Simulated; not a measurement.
# ClFGeH7NSi2: one molecule under many settings, part 2 of 2

Gaussian basis; the settings change from run to run. The steps go on from the part before.

## 9. revPBE/cc-pVTZ

This run has unrestricted orbitals, a grid of angular degree 11, D3(BJ) with three-body dispersion, high accuracy, the search for lower states set to off.

in.yaml reads:

```yaml
crystal:
  periodic: [false, false, false]
  atoms:
    - {symbol: F, position_ang: [2.063480, 0.671243, 1.707920]}
    - {symbol: Ge, position_ang: [1.488615, 0.936637, 0.098314]}
    - {symbol: Cl, position_ang: [0.971994, 3.005379, -0.008787]}
    - {symbol: N, position_ang: [0.022747, -0.117564, -0.026789]}
    - {symbol: Si, position_ang: [-0.697722, -0.805993, 1.407965]}
    - {symbol: Si, position_ang: [-0.758572, -0.298383, -1.569991]}
    - {symbol: H, position_ang: [2.608270, 0.641093, -0.893597]}
    - {symbol: H, position_ang: [-1.965256, -1.435388, 0.948921]}
    - {symbol: H, position_ang: [0.174162, -1.841920, 2.012868]}
    - {symbol: H, position_ang: [-0.997322, 0.238688, 2.417127]}
    - {symbol: H, position_ang: [-0.939188, -1.735040, -1.899242]}
    - {symbol: H, position_ang: [-2.083977, 0.369822, -1.600959]}
    - {symbol: H, position_ang: [0.133268, 0.336527, -2.579050]}
basis:
  gaussian: {orbitals: cc-pVTZ, final_grid: {core_spheres: 5, valence_spheres: 4, degree: 11}}
magnetization: {spin_polarized: true, initial_magnetization: 0}
hamiltonian: {xc: {name: revPBE}, dispersion: d3bjatm}
accuracy: high
scf: {lower_state_search: off}
output: {forces: true}
```

Launch:

```console
$ dft run in.yaml --threads 2 --pin off --events-out ev --progress --plain --max-ram 32768MiB --backend cuda --devices 0, --max-vram 18GiB
```

The log of the run, shortened:

```text
Functional definition: revPBE
  name "revPBE"
  cite "Zhang & Yang, Phys. Rev. Lett. 80, 890 (1998) doi:10.1103/PhysRevLett.80.890"
  cite "Perdew, Burke & Ernzerhof, Phys. Rev. Lett. 77, 3865 (1996) doi:10.1103/PhysRevLett.77.3865"
[...]
5322 factors; integrals over basis functions are off by at most 1.6e-8 eV
[...]
mean field -89112.66528385 eV, -3274.8300464476 hartree, gradient 9.4e-8 eV, S^2 0.000000; 0 other end points of the search recorded, 0 dependent functions left out
[...]
reference -89112.66529478 eV, -3274.8300468490 hartree; 50, 50 occupied and 253, 253 virtual orbitals, 5322 factors
Total energy: -89113.57839259 eV, -3274.8636025747 hartree
Atom 0 at     2.063480     0.671243     1.707920 Å, force     0.298108    -0.118768     0.873689 eV/Å
Atom 1 at     1.488615     0.936637     0.098314 Å, force     0.135908    -0.076728    -0.453071 eV/Å
[...]
Atom 5 at    -0.758572    -0.298383    -1.569991 Å, force    -0.294093    -0.040850    -0.429552 eV/Å
Atom 6 at     2.608270     0.641093    -0.893597 Å, force     0.187915    -0.010268    -0.174750 eV/Å
Atom 7 at    -1.965256    -1.435388     0.948921 Å, force    -0.204123    -0.081033    -0.061471 eV/Å
Atom 8 at     0.174162    -1.841920     2.012868 Å, force     0.120121    -0.195225     0.096855 eV/Å
Atom 9 at    -0.997322     0.238688     2.417127 Å, force    -0.079181     0.156252     0.175795 eV/Å
Atom 10 at    -0.939188    -1.735040    -1.899242 Å, force    -0.054017    -0.239279    -0.068131 eV/Å
Atom 11 at    -2.083977     0.369822    -1.600959 Å, force    -0.215834     0.124039    -0.010878 eV/Å
Atom 12 at     0.133268     0.336527    -2.579050 Å, force     0.145057     0.064851    -0.133745 eV/Å
Dipole moment:    -0.043568    -0.245959    -0.292788 e Å
Checks for a lower state left out: stability, starts, cluster_reference, orbital_swaps, neighbouring_geometries, increment
```

It took 32 s on 1 × H100 (card shared with other runs) with 2 threads of AMD EPYC 7R13, shared host; peak host memory 1.3 GiB.

Largest force 0.931 eV/Å, dipole 1.85 D, ⟨S²⟩ 0.000.

## 10. PBE/6-31G*

This run has multiplicity 3, coordinates scaled by 1.25, density fitting with def2-universal-jkfit, a grid of angular degree 11, D3(BJ) dispersion, relativity set to scalar, high accuracy.

in.yaml reads:

```yaml
crystal:
  periodic: [false, false, false]
  atoms:
    - {symbol: F, position_ang: [2.579350, 0.839054, 2.134900]}
    - {symbol: Ge, position_ang: [1.860768, 1.170797, 0.122892]}
    - {symbol: Cl, position_ang: [1.214993, 3.756723, -0.010984]}
    - {symbol: N, position_ang: [0.028433, -0.146955, -0.033486]}
    - {symbol: Si, position_ang: [-0.872153, -1.007491, 1.759957]}
    - {symbol: Si, position_ang: [-0.948215, -0.372978, -1.962488]}
    - {symbol: H, position_ang: [3.260338, 0.801367, -1.116997]}
    - {symbol: H, position_ang: [-2.456570, -1.794236, 1.186152]}
    - {symbol: H, position_ang: [0.217703, -2.302400, 2.516085]}
    - {symbol: H, position_ang: [-1.246653, 0.298361, 3.021409]}
    - {symbol: H, position_ang: [-1.173985, -2.168800, -2.374052]}
    - {symbol: H, position_ang: [-2.604971, 0.462278, -2.001199]}
    - {symbol: H, position_ang: [0.166584, 0.420659, -3.223813]}
basis:
  gaussian: {orbitals: "6-31G*", fitting: {mean_field: def2-universal-jkfit}, final_grid: {core_spheres: 5, valence_spheres: 4, degree: 11}}
magnetization: {spin_polarized: true, initial_magnetization: 2}
hamiltonian: {xc: {name: PBE}, dispersion: d3bj, pseudopotentials: {relativity: scalar}}
accuracy: high
output: {forces: true}
```

Launch:

```console
$ dft run in.yaml --threads 2 --pin off --events-out ev --progress --plain --max-ram 32768MiB --backend cpu
```

The log of the run, shortened:

```text
Functional definition: PBE
  name "PBE"
  cite "Perdew, Burke & Ernzerhof, Phys. Rev. Lett. 77, 3865 (1996) doi:10.1103/PhysRevLett.77.3865"
  parent pbe
[...]
930 factors; integrals over basis functions are off by at most 1.2e-1 eV
[...]
mean field -89612.87166630 eV, -3293.2122919504 hartree, gradient 4.6e-8 eV, S^2 2.012242; 10 other end points of the search recorded, 0 dependent functions left out
[...]
reference -89612.87167009 eV, -3293.2122920898 hartree; 51, 49 occupied and 85, 87 virtual orbitals, 930 factors
Total energy: -89613.27237528 eV, -3293.2270177338 hartree
Relativity: scalar
Atom 0 at     2.579350     0.839054     2.134900 Å, force    -1.221940     0.313715    -3.006616 eV/Å
Atom 1 at     1.860768     1.170797     0.122892 Å, force     1.270378     0.502204     2.107214 eV/Å
Atom 2 at     1.214993     3.756723    -0.010984 Å, force     0.264457    -1.501581    -0.005323 eV/Å
Atom 3 at     0.028433    -0.146955    -0.033486 Å, force    -1.497114    -0.722112    -0.181745 eV/Å
Atom 4 at    -0.872153    -1.007491     1.759957 Å, force    -0.410034    -0.265232     0.137608 eV/Å
Atom 5 at    -0.948215    -0.372978    -1.962488 Å, force    -0.130928    -0.026595    -0.349716 eV/Å
Atom 6 at     3.260338     0.801367    -1.116997 Å, force    -0.993364     0.180081     0.877212 eV/Å
Atom 7 at    -2.456570    -1.794236     1.186152 Å, force     2.400336     1.191116     0.861294 eV/Å
Atom 8 at     0.217703    -2.302400     2.516085 Å, force    -1.577161     2.031362    -1.291034 eV/Å
Atom 9 at    -1.246653     0.298361     3.021409 Å, force     0.649351    -1.933374    -2.057904 eV/Å
Atom 10 at    -1.173985    -2.168800    -2.374052 Å, force     0.374033     2.694120     0.701012 eV/Å
Atom 11 at    -2.604971     0.462278    -2.001199 Å, force     2.528910    -1.235774     0.168203 eV/Å
Atom 12 at     0.166584     0.420659    -3.223813 Å, force    -1.656923    -1.227929     2.039795 eV/Å
Dipole moment:    -0.835368    -1.165202    -0.494893 e Å
```

Run time: 30 s. Hardware: 2 threads of AMD EPYC 7R13, shared host; peak memory 0.66 GiB.

Largest force 3.261 eV/Å, dipole 7.29 D, ⟨S²⟩ 2.012.

## 11. The runs in one table

| level | charge | multiplicity | geometry | functions | energy (eV) | time |
| --- | --- | --- | --- | --- | --- | --- |
| B3LYP5/STO-3G | 0 | 1 | relaxed | 62 | -88079.372 | 3.7 s |
| BHLYP/def2-mTZVPP | 0 | 3 | relaxed | 200 | -89115.196 | 42 s |
| BHLYP/ANO-RCC-VTZP | -1 | 2 | relaxed | 303 | -89789.643 | 38 s |
| PBE0-DH/aug-cc-pVTZ | 0 | 1 | relaxed | 462 | -89098.265 | 35 s |
| SPW92/6-31G | 0 | 1 | scaled | 100 | -88881.116 | 3.6 s |
| r2SCAN50/aug-pcseg-2 | 1 | 2 | relaxed | 462 | -89107.612 | 37 s |
| SPW92/aug-pcseg-2 | 0 | 1 | shaken | 462 | -88905.502 | 22 s |
| revPBE/cc-pVTZ | 0 | 1 | relaxed | 303 | -89113.578 | 32 s |
| PBE/6-31G* | 0 | 3 | scaled | 136 | -89613.272 | 30 s |

## 12. What came out

The summary covers parts 1 to 2.

```
                                         quantity                    value
                                             runs                        9
                                         quickest       SPW92/6-31G, 3.6 s
                                          slowest  BHLYP/def2-mTZVPP, 42 s
spread of total energies, same state and geometry                1034.2 eV
                  dipole, same state and geometry           1.85 to 2.78 D
```

**Reading.** BHLYP/def2-mTZVPP took 12 times as long as SPW92/6-31G. The jobs differ in tasks and options as well as level. Total energies at one charge and spin differ by 1034 eV between levels, so only differences within one level mean anything. At the PBE0-D4/def2-TZVP geometry and in the same state, runs without warnings or point charges leave forces up to 2.90 eV/Å (B3LYP5/STO-3G), against 7.4 eV/Å where the atoms were moved. At that geometry and state the dipole changes by 50 % between the lowest and highest value.
